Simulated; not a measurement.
# Bi2S2O: further runs on the relaxed cell

This session takes Bi2S2O and sets out to see whether it has a gap, which orbitals make up the states near it and how charge is shared, get the carriers' masses and compare with the cell as listed.

Method: DFT PBE, scalar-relativistic, plane waves, PAW.

1 further run of the same task is left out (set aside as unsound or not needed).

## Step 1: The system as given

It takes space group P4/nmm (No. 129, tetragonal). The conventional cell has a = 3.981 Å, b = 3.981 Å, c = 14.222 Å, α = 90.00°, β = 90.00°, γ = 90.00°. Bi (site symmetry 4mm) has 5 S at 2.53 to 2.85 Å as nearest neighbours. Around Bi (site symmetry 4mm) lie 4 O at 2.36 Å. Around S (site symmetry 4mm) lie 4 Bi at 2.85 Å. Around S (site symmetry 4mm) lie 1 Bi at 2.53 Å. O (site symmetry -4m2) has 4 Bi at 2.36 Å as nearest neighbours.

Coordinates:

```xyz
10
Lattice="3.9813 0.0000 0.0000 0.0000 3.9813 0.0000 0.0000 0.0000 14.2219" Properties=species:S:1:pos:R:3 pbc="T T T"
Bi    0.0000    1.9907   12.3092
Bi    1.9907    0.0000    1.9127
Bi    1.9907    0.0000    8.3818
Bi    0.0000    1.9907    5.8401
S     1.9907    0.0000   12.7325
S     0.0000    1.9907    1.4894
S     0.0000    1.9907    9.7774
S     1.9907    0.0000    4.4445
O     0.0000    0.0000    7.1110
O     1.9907    1.9907    7.1110
```

It goes back to an entry of the Materials Project, which need not be the stable form.

It is the result of an earlier relaxation at this level (volume 22.54 Å³/atom; gap on the mesh: 1.02 eV).

## Step 2: Bands, states and charges

Input file input.yaml:

```yaml
crystal:
  lattice:
    - [3.9813079415, 0.0, 0.0]
    - [0.0, 3.9813079415, 0.0]
    - [0.0, 0.0, 14.2219244184]
  atoms:
    - { symbol: Bi, position: [0.0, 0.5, 0.8655091391] }
    - { symbol: Bi, position: [0.5, 0.0, 0.1344908609] }
    - { symbol: Bi, position: [0.5, 0.0, 0.5893570243] }
    - { symbol: Bi, position: [0.0, 0.5, 0.4106429757] }
    - { symbol: S, position: [0.5, 0.0, 0.8952744128] }
    - { symbol: S, position: [0.0, 0.5, 0.1047255872] }
    - { symbol: S, position: [0.0, 0.5, 0.687491174] }
    - { symbol: S, position: [0.5, 0.0, 0.312508826] }
    - { symbol: O, position: [0.0, 0.0, 0.5] }
    - { symbol: O, position: [0.5, 0.5, 0.5] }
basis:
  ecutwfc: 420
kpoints:
  mp_grid: { grid: [8, 8, 2] }
  band_path:
    path:
      - [[0.0, 0.0, 0.0], [0.0, 0.5, 0.0], [0.5, 0.5, 0.0], [0.0, 0.0, 0.0], [0.0, 0.0, 0.5], [0.0, 0.5, 0.5], [0.5, 0.5, 0.5], [0.0, 0.0, 0.5]]
      - [[0.0, 0.5, 0.0], [0.0, 0.5, 0.5]]
      - [[0.5, 0.5, 0.0], [0.5, 0.5, 0.5]]
    npoints: 14
hamiltonian:
  xc: pbe
scf:
  occupations: { method: gaussian, width: 0.02 }
  n_extra_bands: 25
output:
  forces: true
  stress: true
  eigenvalues: true
  populations: true
  dos: { projected: true, de: 0.02, nscf_kmesh: { grid: [12, 12, 3] } }
  bader: true
```

The run is started by

```console
dft run input.yaml --threads 4 --pin off --max-ram 10240MiB --backend cpu --events-out ev --progress --plain --runs-dir out
```

What it wrote:

```text
Warning: RAYON_NUM_THREADS=4 ignored (pool sized by the plan → 4); use --threads N
scf.n_extra_bands = 25 over 48 filled bands (N_el = 96.0): the run solves 73 bands
Engine: dft, x86_64-unknown-linux-gnu
Pseudopotentials: kind: paw
Pseudopotential: Bi, paw, valence charge 15, recommended cutoff 420 eV (normal), Bi.paw
Pseudopotential: S, paw, valence charge 6, recommended cutoff 420 eV (normal), S.paw
Pseudopotential: O, paw, valence charge 6, recommended cutoff 420 eV (normal), O.paw
Functional definition: PBE
  parameter kappa = 0.804
  parameter beta = 0.06672455060314922
  exchange = pbe_x(kappa = kappa, mu = beta*pi^2/3)
  correlation = pbe_c(beta = beta)
Crystal: 10 atoms, lattice volume = 225.429 Å³
Basis set: ecut = 420 eV, 4399 PW (Γ), exchange–correlation on 54×54×192 points (8 copies of the dense FFT grid, shifted against one another)
Bands: 73, of which v1, the nominal top of the filled ones, is band 48 counted from 1 (47 counted from 0)
Symmetry: 16 space group operations
Space group: P4/nmm (ITA 129), of the structure as read, at distance tolerance 6.1e-5 Å
k-points: 30 of 128
Non-local potential: Bi, projectors of the file, l = 0: 2, l = 1: 2, l = 2: 2, l = 3: 2
Non-local potential: S, projectors of the file, l = 0: 2, l = 1: 2, l = 2: 2
Non-local potential: O, projectors of the file, l = 0: 2, l = 1: 2, l = 2: 1
PAW form: soft (Blöchl's): semilocal exchange-correlation on the pseudo side does not see the compensation charge
PAW one-centre angular grid: Bi, 590 points (default); XC on 64 Gauss nodes
PAW one-centre angular grid: S, 110 points (default); XC on 64 Gauss nodes
PAW one-centre angular grid: O, 110 points (default); XC on 64 Gauss nodes
Initial density: superposition of atomic densities (neutral atoms: chi_scale 0, normalization atom), corrected by the library's trained network
Initial wavefunctions: pseudopotential atomic-orbital guess
Functional: x = pbe(κ = 0.804, μ = 0.2195149727645171), c = pbe(β = 0.06672455060314922)
SCF iter   1: F=—  HF=-54330.984406 eV  |F-HF|=—  |Δ(HF+E_count)|=         —  Δρ=2.07e-3  dr2=6.46e-2  ethr=1.77e-3  ⟨swp⟩=6.0  Hψ=9640  notcnv=0  defer=317
preconditioner: auto → Resta (q_TF=auto, 2.366 Å⁻¹)  ε∞=2.6  [insulator: Δε(μ)=1.029 eV  Ē_g=19.396 eV  σ=0.020 eV  W_gap=1.00  n_scr=50 (ndim 8)  ℏωp=24.2 eV  f_vac=0.007  D(μ)=0.00/eV (n_scr^D=0)  ε∞_Penn≈2.6]
SCF iter   2: F=—  HF=-54330.978337 eV  |F-HF|=—  |Δ(HF+E_count)|=   6.07e-3  Δρ=1.13e-3  dr2=1.03e-2  ethr=6.73e-5  ⟨swp⟩=1.9  Hψ=2598  notcnv=0  defer=477
SCF iter   3: F=—  HF=-54330.977654 eV  |F-HF|=—  |Δ(HF+E_count)|=   6.83e-4  Δρ=3.27e-4  dr2=1.15e-3  ethr=1.07e-5  ⟨swp⟩=2.0  Hψ=2060  notcnv=0  defer=526
SCF iter   4: F=—  HF=-54330.977560 eV  |F-HF|=—  |Δ(HF+E_count)|=   9.41e-5  Δρ=9.30e-5  dr2=3.24e-5  ethr=1.20e-6  ⟨swp⟩=2.0  Hψ=1829  notcnv=0  defer=526
SCF iter   5: F=—  HF=-54330.977929 eV  |F-HF|=—  |Δ(HF+E_count)|=   3.70e-4  Δρ=2.35e-5  dr2=1.27e-6  ethr=3.38e-8  ⟨swp⟩=2.5  Hψ=2647  notcnv=0  defer=526
SCF iter   6: F=—  HF=-54330.977929 eV  |F-HF|=—  |Δ(HF+E_count)|=   9.72e-8  Δρ=5.75e-6  dr2=2.62e-7  ethr=1.04e-10  ⟨swp⟩=16.3  Hψ=15077  notcnv=0
SCF iter   7: F=-54330.977929 eV  HF=-54330.977929 eV  |F-HF|=3.35e-10  |Δ(HF+E_count)|=   1.40e-8  Δρ=1.78e-6  dr2=9.15e-9  ethr=1.04e-10  ⟨swp⟩=4.1  Hψ=6097  notcnv=0
SCF 1 converged in 7 iterations: F = -54330.977929 eV  dr2 = 9.15e-9
NSCF: frozen V_eff on 129 k-points
NSCF: frozen V_eff on 56 k-points
SCF converged after 7 iterations
Free energy (F): -54330.977929 eV
Harris-Foulkes:  -54330.977929 eV  (|F-HF|=3.35e-10)
Internal energy: -54330.977929 eV  (E = F + TS)
E sigma→0 (E₀):  -54330.977929 eV
Fermi energy:    8.655924 eV
--- Per-component energies (eV) ---
  E_band       = -451.262752
  E_kinetic    = 1975.605756
  E_local      = -8948.290399  (includes V_loc(G=0)·N_el)
  E_nonlocal   = 2463.192743
  E_hartree    = 3205.208745
  E_xc         = -1142.825280
  E_vxc        = -1116.161719  (∫ρ·V_xc dr)
  E_paw        = -45368.775917  (= ΣΔE_a)
  E_vpaw       = -1236.030357  (= ΣTr[D̂ρ^β])
  E_aug_tail   = 0.003057  (compensation charges beyond the density's cutoff)
  E_ewald      = -6515.096635
  E_smearing   = -0.000000  (= −TS)
  E_closure    = 0.000000  (closes the sum)
  Σ components = -54330.977929   (vs F -54330.977929, Δ=0.00e0)
--- Forces (eV/Å), atoms counted from 1 ---
  atom   1  Bi    -0.00000000     0.00000000     0.00017936
  atom   2  Bi     0.00000000     0.00000000    -0.00017936
  atom   3  Bi    -0.00000000     0.00000000    -0.00152445
  atom   4  Bi     0.00000000     0.00000000     0.00152445
  atom   5  S     -0.00000000     0.00000000     0.00018097
  atom   6  S      0.00000000     0.00000000    -0.00018097
  atom   7  S     -0.00000000     0.00000000    -0.00019527
  atom   8  S      0.00000000     0.00000000     0.00019527
  atom   9  O     -0.00000000     0.00000000     0.00000000
  atom  10  O      0.00000000     0.00000000     0.00000000
  max |Σ_I F_I| component: 2.75e-17 eV/Å
--- Stress (GPa, compression-positive) ---
        0.024877      -0.000000      -0.000000
       -0.000000       0.024877       0.000000
       -0.000000       0.000000       0.041856
  P = ⅓ Tr σ = 0.0305 GPa (0.305 kbar)
--- Band table (eV; the first three rows and the last of 30) ---
  k-point 0: bands = ["-14.6863", "-14.6857", "-14.6448", "-14.6443", "-14.6295", "-14.6269", "-14.5798", "-14.5798", "-14.5773", "-14.5773", "-14.5000", "-14.3643", "-14.3589", "-14.3589", "-14.3413", "-14.3382", "-14.3072", "-14.3030", "-14.3030", "-14.2844", "-10.5356", "-8.3370", "-5.6745", "-5.3592", "-3.8792", "-3.6124", "-1.4925", "-0.2264", "0.1933", "1.0635", "3.2709", "3.2709", "4.4477", "5.0092", "5.0092", "5.3305", "5.3305", "5.6734", "5.9188", "6.0824", "6.0824", "6.6887", "7.1046", "7.1046", "7.2114", "7.2365", "7.4277", "7.4277", "9.6425", "10.3627", "11.9616", "12.1620", "12.1620", "12.5460", "12.9184", "12.9718", "12.9718", "13.2326", "13.4062", "13.4062", "14.4557", "14.4557", "14.6986", "15.1470", "15.3152", "15.9011", "16.5148", "16.5148", "18.0183", "18.3872", "18.5954", "18.6161", "18.8272"]
  k-point 1: bands = ["-14.6863", "-14.6857", "-14.6448", "-14.6443", "-14.6295", "-14.6269", "-14.5798", "-14.5798", "-14.5773", "-14.5773", "-14.5000", "-14.3643", "-14.3589", "-14.3589", "-14.3413", "-14.3382", "-14.3072", "-14.3030", "-14.3030", "-14.2844", "-10.5356", "-8.3370", "-5.6874", "-5.3335", "-3.9837", "-3.5051", "-1.4926", "-0.4143", "0.5331", "0.8914", "3.2709", "3.2709", "4.4118", "4.9987", "4.9987", "5.3470", "5.3470", "5.8561", "5.9187", "6.0784", "6.0784", "6.5687", "7.0539", "7.0858", "7.0858", "7.3053", "7.4448", "7.4448", "9.7332", "10.4881", "11.8733", "12.2403", "12.2403", "12.5539", "12.6315", "12.7361", "12.7361", "13.2045", "13.6174", "13.6174", "14.4031", "14.4031", "14.9517", "15.0417", "15.5761", "16.3177", "16.5218", "16.5218", "17.2236", "18.0194", "18.5890", "18.7616", "18.7616"]
  k-point 2: bands = ["-14.6823", "-14.6817", "-14.6473", "-14.6468", "-14.6267", "-14.6243", "-14.5813", "-14.5795", "-14.5791", "-14.5772", "-14.4961", "-14.3641", "-14.3578", "-14.3531", "-14.3422", "-14.3337", "-14.3166", "-14.3159", "-14.2971", "-14.2858", "-10.4416", "-8.3970", "-5.5562", "-5.2458", "-3.7993", "-3.5703", "-1.6198", "-0.4379", "-0.1225", "0.7405", "3.2870", "3.3689", "4.2647", "5.0196", "5.1534", "5.4703", "5.5743", "5.7906", "5.9738", "6.0216", "6.0820", "6.4072", "6.9948", "7.1585", "7.1802", "7.2491", "7.4592", "7.4773", "10.1903", "10.6578", "11.7289", "11.8893", "11.9155", "12.1634", "12.3806", "12.5022", "12.9877", "13.1328", "13.1903", "14.0054", "14.0055", "14.1231", "15.1123", "15.4238", "15.6113", "15.9738", "16.4164", "16.5157", "17.8121", "17.8887", "18.4184", "18.8868", "19.1206"]
  k-point 29: bands = ["-14.6927", "-14.6927", "-14.6277", "-14.6277", "-14.5980", "-14.5980", "-14.5899", "-14.5899", "-14.5861", "-14.5861", "-14.4971", "-14.4971", "-14.3409", "-14.3409", "-14.3104", "-14.3104", "-14.3014", "-14.3014", "-14.2833", "-14.2833", "-9.0423", "-9.0423", "-3.6053", "-3.6053", "-3.2911", "-3.2911", "-2.1911", "-2.1911", "-1.0930", "-1.0930", "2.8843", "2.8843", "3.3262", "3.3262", "3.4915", "3.4915", "4.5164", "4.5164", "5.5514", "5.5514", "5.7605", "5.7605", "6.7272", "6.7272", "6.8304", "6.8304", "7.1465", "7.1465", "11.1819", "11.1819", "11.8582", "11.8582", "12.0814", "12.0814", "12.7626", "12.7626", "13.4833", "13.4833", "14.1939", "14.1939", "14.9105", "14.9105", "17.4305", "17.4305", "17.6325", "17.6325", "18.2803", "18.2803", "18.9612", "18.9612", "20.3400", "20.3400", "20.7948"]
--- Löwdin populations: 10 sites ---
  site symbol       q [e]
     0     Bi     14.1820
     1     Bi     14.1820
     2     Bi     13.7400
     3     Bi     13.7400
     4      S      6.5402
     5      S      6.5402
     6      S      6.5485
     7      S      6.5485
     8      O      6.7871
     9      O      6.7871
  spilling = 0.004213 (of n_electrons = 96.000000)
--- Bader charges: 10 sites ---
  site symbol  charge [e]  shift [e]
     0     Bi      1.2494     0.0011
     1     Bi      1.2494     0.0011
     2     Bi      1.7428     0.0015
     3     Bi      1.7429     0.0015
     4      S     -0.9184     0.0000
     5      S     -0.9184     0.0000
     6      S     -0.9076     0.0011
     7      S     -0.9076     0.0011
     8      O     -1.1663     0.0015
     9      O     -1.1663     0.0015
  estimated error of the sums over rays = 4.3e-4 e
```

Run time: 28 s. Hardware: 4 threads of Intel Xeon 6975P-C (Granite Rapids), shared host; peak memory 1.5 GiB.

By site:

```tsv
atom	Löwdin electrons	Bader charge (e)	Bader volume (Å³)
Bi1	14.18	+1.25	23.6
Bi2	14.18	+1.25	23.6
Bi3	13.74	+1.74	20.0
Bi4	13.74	+1.74	20.0
S5	6.54	-0.92	28.5
S6	6.54	-0.92	28.5
S7	6.55	-0.91	28.3
S8	6.55	-0.91	28.3
O9	6.79	-1.17	12.3
O10	6.79	-1.17	12.3
```

The Löwdin counts miss 0.40 of the 96 electrons, which the atomic orbitals do not span, so they are no charges.

From bands.tsv, the levels nearest the gap at the path's corners, in eV from the valence-band top:

```
point  band 45  band 46  band 47  band 48  band 49  band 50  band 51  band 52
    Γ    -0.95    -0.93    -0.74    -0.74     1.48     2.20     3.80     4.00
    X    -0.47    -0.47    -0.02    -0.02     1.00     1.00     1.55     1.55
    M    -1.33    -1.33    -1.13    -1.13     2.86     2.86     3.91     3.91
    Γ    -0.95    -0.93    -0.74    -0.74     1.48     2.20     3.80     4.00
    Z    -1.08    -0.86    -0.72    -0.72     1.57     2.32     3.71     4.08
    R    -0.49    -0.49    -0.02    -0.02     1.01     1.01     1.55     1.55
    A    -1.33    -1.33    -1.02    -1.02     3.02     3.02     3.69     3.69
    Z    -1.08    -0.86    -0.72    -0.72     1.57     2.32     3.71     4.08
    X    -0.47    -0.47    -0.02    -0.02     1.00     1.00     1.55     1.55
    R    -0.49    -0.49    -0.02    -0.02     1.01     1.01     1.55     1.55
    M    -1.33    -1.33    -1.13    -1.13     2.86     2.86     3.91     3.91
    A    -1.33    -1.33    -1.02    -1.02     3.02     3.02     3.69     3.69
```

Highest filled and lowest empty level along the path:

```
distance (1/Å)  highest filled (eV)  lowest empty (eV)
          0.00                -0.74               1.48
          0.23                -0.68               2.16
          0.45                -0.56               2.19
          0.68                -0.09               1.08
          0.90                -0.26               1.25
          1.13                -0.72               2.50
          1.35                -0.98               2.91
          1.58                -1.13               2.86
          1.90                -0.80               2.47
          2.22                -0.39               1.63
          2.53                -0.62               1.85
          2.73                -0.74               1.48
          2.79                -0.73               1.51
          2.85                -0.72               1.55
          2.92                -0.72               1.57
          3.14                -0.64               2.23
          3.37                -0.49               2.08
          3.59                -0.10               1.09
          3.82                -0.28               1.29
          4.04                -0.97               2.73
          4.27                -1.10               3.03
          4.49                -1.02               3.02
          4.81                -0.95               2.69
          5.13                -0.27               1.59
          5.45                -0.60               1.93
          5.62                -0.02               1.00
          5.69                -0.02               1.00
          5.75                -0.02               1.01
          5.81                -0.02               1.01
          5.86                -1.13               2.87
          5.92                -1.09               2.92
          5.99                -1.04               2.98
          6.05                -1.02               3.02
```

States per cell in windows of 1 eV, from dos.tsv and pdos.tsv (zero at the valence-band top):

```
from  to  total  Bi 6p  S 3p  O 2p
  -8  -7   0.35   0.01  0.01  0.01
  -7  -6   0.00   0.00  0.00  0.00
  -6  -5   0.96   0.32  0.20  0.41
  -5  -4   4.64   1.50  1.29  1.71
  -4  -3   6.84   2.00  2.64  1.88
  -3  -2   7.68   1.75  3.15  2.39
  -2  -1   8.56   0.66  5.33  2.11
  -1   0   7.31   0.39  5.49  0.81
   0   1   0.00   0.00  0.00  0.00
   1   2   1.82   1.19  0.33  0.03
   2   3   4.13   2.64  0.77  0.14
   3   4   6.76   4.07  1.38  0.44
   4   5   6.92   4.03  1.26  0.64
   5   6   4.21   2.35  0.76  0.46
```

Below -8 eV lie 60 or so more states.

## Step 3: Band edges anywhere in the zone

input.yaml, as its differences from that of step 2:

```diff
@@ -20,8 +20,3 @@
   mp_grid: { grid: [8, 8, 2] }
-  band_path:
-    path:
-      - [[0.0, 0.0, 0.0], [0.0, 0.5, 0.0], [0.5, 0.5, 0.0], [0.0, 0.0, 0.0], [0.0, 0.0, 0.5], [0.0, 0.5, 0.5], [0.5, 0.5, 0.5], [0.0, 0.0, 0.5]]
-      - [[0.0, 0.5, 0.0], [0.0, 0.5, 0.5]]
-      - [[0.5, 0.5, 0.0], [0.5, 0.5, 0.5]]
-    npoints: 14
+  band_path: { path: [VBM, CBM], npoints: 2 }
 hamiltonian:
@@ -30,9 +25,11 @@
   occupations: { method: gaussian, width: 0.02 }
-  n_extra_bands: 25
 output:
-  forces: true
-  stress: true
+  forces: false
+  stress: false
   eigenvalues: true
-  populations: true
-  dos: { projected: true, de: 0.02, nscf_kmesh: { grid: [12, 12, 3] } }
-  bader: true
+checkpoint:
+  read: start.run
+  write: ck
+  compress: false
+  write_wavefunctions: false
+  write_every: 100000
```

The run is started by

```console
dft run input.yaml --threads 4 --pin off --max-ram 10240MiB --backend cpu --events-out ev --progress --plain --runs-dir out
```

What it wrote, cut to the lines that bear on the results:

```text
[...]
SCF converged after 7 iterations
Free energy (F): -54330.978038 eV
[...]
E sigma→0 (E₀):  -54330.978038 eV
Fermi energy:    8.655924 eV
[...]
--- Band table (eV; the first three rows and the last of 30) ---
[...]
```

It took 12 s on 4 threads of Intel Xeon 6975P-C (Granite Rapids), shared host; peak memory 0.82 GiB.

start.run is the saved state of the run that this one goes on from.

## Step 4: Eigenvalues a small step from each edge

input.yaml, as its differences from that of step 3:

```diff
@@ -20,3 +20,2 @@
   mp_grid: { grid: [8, 8, 2] }
-  band_path: { path: [VBM, CBM], npoints: 2 }
 hamiltonian:
@@ -29,2 +28,35 @@
   eigenvalues: true
+  eigenstates:
+    kpoints:
+      - [0.0, 0.476562, -0.001302]
+      - [0.012672897, 0.476562, -0.001302]
+      - [-0.012672897, 0.476562, -0.001302]
+      - [0.0, 0.489234897, -0.001302]
+      - [0.0, 0.463889103, -0.001302]
+      - [0.0, 0.476562, 0.043967791]
+      - [0.0, 0.476562, -0.046571791]
+      - [0.008961091, 0.485523091, -0.001302]
+      - [-0.008961091, 0.467600909, -0.001302]
+      - [0.008961091, 0.476562, 0.030708577]
+      - [-0.008961091, 0.476562, -0.033312577]
+      - [0.0, 0.485523091, 0.030708577]
+      - [0.0, 0.467600909, -0.033312577]
+      - [0.0073167, 0.4838787, 0.024834526]
+      - [-0.0073167, 0.4692453, -0.027438526]
+      - [0.0, 0.473958, 0.0]
+      - [0.012672897, 0.473958, 0.0]
+      - [-0.012672897, 0.473958, 0.0]
+      - [0.0, 0.486630897, 0.0]
+      - [0.0, 0.461285103, 0.0]
+      - [0.0, 0.473958, 0.045269791]
+      - [0.0, 0.473958, -0.045269791]
+      - [0.008961091, 0.482919091, 0.0]
+      - [-0.008961091, 0.464996909, 0.0]
+      - [0.008961091, 0.473958, 0.032010577]
+      - [-0.008961091, 0.473958, -0.032010577]
+      - [0.0, 0.482919091, 0.032010577]
+      - [0.0, 0.464996909, -0.032010577]
+      - [0.0073167, 0.4812747, 0.026136526]
+      - [-0.0073167, 0.4666413, -0.026136526]
+    e_range: [-2.454187, 2.454187]
 checkpoint:
```

The run is started by

```console
dft run input.yaml --threads 4 --pin off --max-ram 10240MiB --backend cpu --events-out ev --progress --plain --runs-dir out
```

What it wrote, cut to the lines that bear on the results:

```text
[...]
NSCF: frozen V_eff on 30 k-points
SCF converged after 7 iterations
Free energy (F): -54330.978038 eV
[...]
E sigma→0 (E₀):  -54330.978038 eV
Fermi energy:    8.655924 eV
[...]
--- Band table (eV; the first three rows and the last of 30) ---
[...]
```

Run time: 5.3 s. Hardware: 4 threads of Intel Xeon 6975P-C (Granite Rapids), shared host; peak memory 0.82 GiB.

The search puts the valence top at k = (0.000, 0.477, -0.001) and the conduction bottom at (0.000, 0.474, 0.000), 0.95 eV apart.

Effective masses from the curvature, by central differences over 0.02 1/Å, in electron masses along Cartesian directions (n/a: flat, of the wrong sign, or not an extremum):

```tsv
carrier	band	x	y	z	[110]	[101]	[011]	[111]
hole	48	0.11	0.20	15.10	0.15	0.23	0.39	0.22
electron	49	0.14	0.15	7.81	0.15	0.28	0.29	0.22
```

Spin-orbit coupling is left out. 

[end of part 1 of 2]
